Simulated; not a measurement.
**BH3Br (doublet): correlated methods under varied settings at distance Br1–H2 along a hydrogen transfer = 1.615 Å**

Aim: run BH3Br (doublet) at one geometry under a spread of methods and options, and see what each costs and gives.

Computed with an electronic-structure code, Gaussian basis. Level: the settings change from run to run.

16 further runs of the same task are left out: 9 for a known fault of the program, 1 for a mislabelled method, 6 that didn't finish.

### 1 The system

The geometry derives from fragments relaxed apart (PBE0/def2-TZVP) and kept rigid, so it is no stationary point. A hydrogen atom is moved between rigid fragments. No spin-orbit coupling is included. The filled d shell of Br may be among the frozen orbitals whatever the setting's name suggests; the logs give the count.

5 atoms, charge 0, spin multiplicity 2.

Atoms are counted from 1 here; the program's logs count them from 0.

Bond lengths: Br1–H2 1.615 Å, H2–B3 1.315 Å, B3–H4 1.191 Å, B3–H5 1.191 Å. Angles: Br1–H2–B3 180.0°, H2–B3–H4 115.3°, H2–B3–H5 115.3°, H4–B3–H5 129.4°.

### 2 MRCISD+Q(relaxed)(3,5)/6-31G

Input file in.yaml:

```yaml
crystal:
  periodic: [false, false, false]
  atoms:
    - {symbol: Br, position_ang: [-0.429244, 0.000000, 0.000000]}
    - {symbol: H, position_ang: [1.185756, 0.000000, 0.000000]}
    - {symbol: B, position_ang: [2.500756, 0.000000, 0.000000]}
    - {symbol: H, position_ang: [3.009829, 0.000000, 1.077008]}
    - {symbol: H, position_ang: [3.009829, 0.000000, -1.077008]}
basis:
  gaussian: {orbitals: 6-31G}
magnetization: {spin_polarized: false, initial_magnetization: 1}
correlation: {method: fic_mrcisd_q_relaxed, electrons: outside_noble_gas, active_space: {window: {electrons: 3, orbitals: 5}}}
scf: {lower_state_search: off}
```

Started as:

```bash
$ dft run in.yaml --threads 1 --pin off --events-out ev --progress --plain --max-ram 2393MiB
```

Log, cut to the lines that bear on the results:

```text
Functional definition: HF
  name "HF"
  cite "Fock, Z. Phys. 61, 126 (1930) doi:10.1007/BF01340294"
  parent pbe
[...]
481 factors; integrals over basis functions are off by at most 6.6e-4 eV
[...]
mean field -70705.28011805 eV, -2598.3711185783 hartree, gradient 9.9e-6 eV, S^2 0.750000; 0 other end points of the search recorded, 0 dependent functions left out
reference -70705.28011805 eV, -2598.3711185783 hartree; 22, 21 occupied and 22, 23 virtual orbitals, 481 factors
state -70705.89824718 eV, -2598.3938344046 hartree
contracted CI cycle   1: correlation 0.00000000 eV, 0.0000000000 hartree, residual 1.27e1 eV
contracted CI cycle   2: correlation -2.40860147 eV, -0.0885144713 hartree, residual 2.15e0 eV
contracted CI cycle   3: correlation -2.49106015 eV, -0.0915447722 hartree, residual 6.08e-1 eV
contracted CI cycle   4: correlation -2.49828479 eV, -0.0918102727 hartree, residual 2.22e-1 eV
contracted CI cycle   5: correlation -2.49934442 eV, -0.0918492132 hartree, residual 8.85e-2 eV
contracted CI cycle   6: correlation -2.49952076 eV, -0.0918556938 hartree, residual 4.16e-2 eV
contracted CI cycle   7: correlation -2.49955873 eV, -0.0918570892 hartree, residual 1.84e-2 eV
contracted CI cycle   8: correlation -2.49956478 eV, -0.0918573113 hartree, residual 6.45e-3 eV
contracted CI cycle   9: correlation -2.49956554 eV, -0.0918573391 hartree, residual 2.29e-3 eV
contracted CI cycle  10: correlation -2.49956564 eV, -0.0918573428 hartree, residual 8.00e-4 eV
state -70705.89824718 eV, -2598.3938344046 hartree; corrected -70708.52790445 eV, -2598.4904725269 hartree
Total energy: -70708.52790445 eV, -2598.4904725269 hartree
Checks for a lower state left out: stability, starts, cluster_reference, orbital_swaps, neighbouring_geometries, increment
```

Wall time 1.3 s (1 thread of Intel Xeon 6975P-C, shared host).

From the report: 50 determinants; active occupations 1.98, 1.00, 0.02, 0.00, 0.00.

### 3 MP2 on ROHF/def2-SVP

Changes to in.yaml since step 2:

```diff
@@ -9,5 +9,5 @@
 basis:
-  gaussian: {orbitals: 6-31G}
+  gaussian: {orbitals: def2-SVP}
 magnetization: {spin_polarized: false, initial_magnetization: 1}
-correlation: {method: fic_mrcisd_q_relaxed, electrons: outside_noble_gas, active_space: {window: {electrons: 3, orbitals: 5}}}
-scf: {lower_state_search: off}
+correlation: {method: mp2, electrons: outside_noble_gas}
+output: {forces: true}
```

Launched as before.

Log, cut to the lines that bear on the results:

```text
Functional definition: HF
  name "HF"
  cite "Fock, Z. Phys. 61, 126 (1930) doi:10.1007/BF01340294"
  parent pbe
[...]
608 factors; integrals over basis functions are off by at most 1.3e-3 eV
[...]
mean field -70706.32595439 eV, -2598.4095523547 hartree, gradient 5.1e-6 eV, S^2 0.750000; 0 other end points of the search recorded, 0 dependent functions left out
[...]
15 core orbitals not correlated: weight in the atoms' cores, before any rotation towards them, 1.000 or more for the frozen orbitals, at most 0.000 for the correlated occupied ones
reference -70706.32595439 eV, -2598.4095523547 hartree; 7, 6 occupied and 39, 40 virtual orbitals, 608 factors
second order -5.76963247 eV of doubles, -0.11071214 eV of singles
[...]
Total energy: -70712.20629900 eV, -2598.6256510333 hartree
Atom 0 at    -0.429244     0.000000     0.000000 Å, force    -1.608377     0.000000     0.000000 eV/Å
Atom 1 at     1.185756     0.000000     0.000000 Å, force     1.153950    -0.000000    -0.000000 eV/Å
Atom 2 at     2.500756     0.000000     0.000000 Å, force     0.181686     0.000000     0.000000 eV/Å
Atom 3 at     3.009829     0.000000     1.077008 Å, force     0.136371    -0.000000     0.063113 eV/Å
Atom 4 at     3.009829     0.000000    -1.077008 Å, force     0.136371     0.000000    -0.063113 eV/Å
Dipole moment:     0.498723     0.000000    -0.000000 e Å
```

Wall time 1.1 s (1 thread of Intel Xeon 6975P-C, shared host).

### 4 CCSDT on UHF/STO-3G

Changes to in.yaml since step 3:

```diff
@@ -9,5 +9,4 @@
 basis:
-  gaussian: {orbitals: def2-SVP}
-magnetization: {spin_polarized: false, initial_magnetization: 1}
-correlation: {method: mp2, electrons: outside_noble_gas}
-output: {forces: true}
+  gaussian: {orbitals: STO-3G}
+magnetization: {spin_polarized: true, initial_magnetization: 1}
+correlation: {method: ccsdt, electrons: outside_noble_gas}
```

The command is unchanged.

Log, cut to the lines that bear on the results:

```text
Functional definition: HF
  name "HF"
  cite "Fock, Z. Phys. 61, 126 (1930) doi:10.1007/BF01340294"
  parent pbe
[...]
329 factors; integrals over basis functions are off by at most 5.3e-8 eV
[...]
mean field -69951.12301956 eV, -2570.6563563947 hartree, gradient 1.0e-6 eV, S^2 0.764067; 5 other end points of the search recorded, 0 dependent functions left out
determinant -69951.12301956 eV, -2570.6563563947 hartree, with singles and doubles -69952.67681830 eV, -2570.7134574453 hartree
determinant -69949.23774926 eV, -2570.5870739889 hartree, with singles and doubles -69950.76040257 eV, -2570.6430304660 hartree
determinant -69949.21139825 eV, -2570.5861056073 hartree, with singles and doubles -69950.73416377 eV, -2570.6420662079 hartree
determinant -69948.13009424 eV, -2570.5463684178 hartree, with singles and doubles -69950.14281383 eV, -2570.6203344984 hartree
15 core orbitals not correlated: weight in the atoms' cores, before any rotation towards them, 1.000 or more for the frozen orbitals, at most 0.000 for the correlated occupied ones
reference -69951.12301956 eV, -2570.6563563947 hartree; 7, 6 occupied and 4, 5 virtual orbitals, 329 factors
second order -1.05189291 eV of doubles, -0.00000000 eV of singles
cycle   1  -1.36933263 eV  change   -3.2e-1 eV  update   4.5e-2
[...]
cycle  15  -1.56863894 eV  change   -7.5e-7 eV  update   7.5e-7
Total energy: -69952.69165850 eV, -2570.7140028124 hartree
```

It took 0.93 s on 1 thread of Intel Xeon 6975P-C, shared host.

From the report: ⟨S²⟩ of the determinant 0.764 (pure doublet: 0.75); correlation -1.5686 eV; T1 0.006; largest double amplitude 0.07.

### 5 The runs in one table

| level | correlated | functions | energy (eV) | time |
| --- | --- | --- | --- | --- |
| MRCISD+Q(relaxed)(3,5)/6-31G | outside noble gas | 44 | -70708.5279 | 1.3 s |
| MP2 on ROHF/def2-SVP | outside noble gas | 61 | -70712.2063 | 1.1 s |
| CCSDT on UHF/STO-3G | outside noble gas | 26 | -69952.6917 | 0.93 s |

### 6 What came out

| quantity | value |
| --- | --- |
| runs | 3 |
| quickest | CCSDT on UHF/STO-3G, 0.93 s |
| slowest | MRCISD+Q(relaxed)(3,5)/6-31G, 1.3 s |

Total energies in different bases, with other cores or another treatment of relativity can't be set against each other. The times lie within a factor of two.
